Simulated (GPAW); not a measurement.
In4Te3 in GPAW: the effect of functional

In4Te3, a slab with vacuum:

```
In Te
1.0
     3.61000    0.00000    0.00000
     0.00000    3.61000    0.00000
     0.00000    0.00000   25.83000
In Te
4 3
Direct
  0.00000 0.00000 0.29036
  0.00000 0.00000 0.43012
  0.00000 0.00000 0.56988
  0.00000 0.00000 0.70964
  0.50000 0.50000 0.36024
  0.50000 0.50000 0.50000
  0.50000 0.50000 0.63976
```

The cell isn't the ideal one: the (1 0 0) slab of InTe, cut from the database cell, not relaxed.

Alike in all runs:

| Quantity | Value |
| --- | --- |
| Program | GPAW 26.7.0 |
| Task | single point |
| Cutoff | 450 eV |
| Basis | pw |
| k mesh | 7 × 7 × 1 |
| Occupations | fermi-dirac, width 0.05 eV |
| Spin | no spin polarisation |

```tsv
functional	potentials or basis	largest force (eV/Å)	work function (eV)
LDA	the program's PAW data sets (release 1.2.1) made for this functional	?	?
PBE	GPAW PAW data sets (gpaw-data 1.2.1)	0.75	4.11
PBEsol	PAW data sets generated in the run's folder for this functional	0.48	4.20
RPBE	the program's PAW data sets (release 1.2.1) made for this functional	0.90	3.98
r2SCAN	GPAW PAW data sets (gpaw-data 1.2.1)	0.62	4.28
vdW-DF-cx	GPAW PAW data sets (gpaw-data 1.2.1)	0.65	4.27
BEEF-vdW	GPAW PAW data sets (gpaw-data 1.2.1)	0.94	4.33
revPBE	the program's PAW data sets (release 1.2.1) made for this functional	0.86	4.00
WC	PAW data sets generated in the run's folder for this functional	0.50	4.19
```

Problem. What does the run with functional LDA give?

Solution. Largest force 0.38 eV/Å; work function 4.39 eV.

Caveats: the PAW data sets were made with another functional, which shifts forces and pressure a little (some runs).

Time and hardware: 9 timed runs behind this (inputs of 7 atoms) took 72 s to 3.9 min of wall time each (median 77 s), on one thread of Arm Neoverse V2. Of these: LDA single point, 72 s; PBE single point, 73 s; RPBE single point, 73 s; PBEsol single point, 77 s; vdW-DF-cx single point, 78 s; r2SCAN single point, 3.9 min. This isn't a like-for-like benchmark. The hosts were shared, so the times are rough.
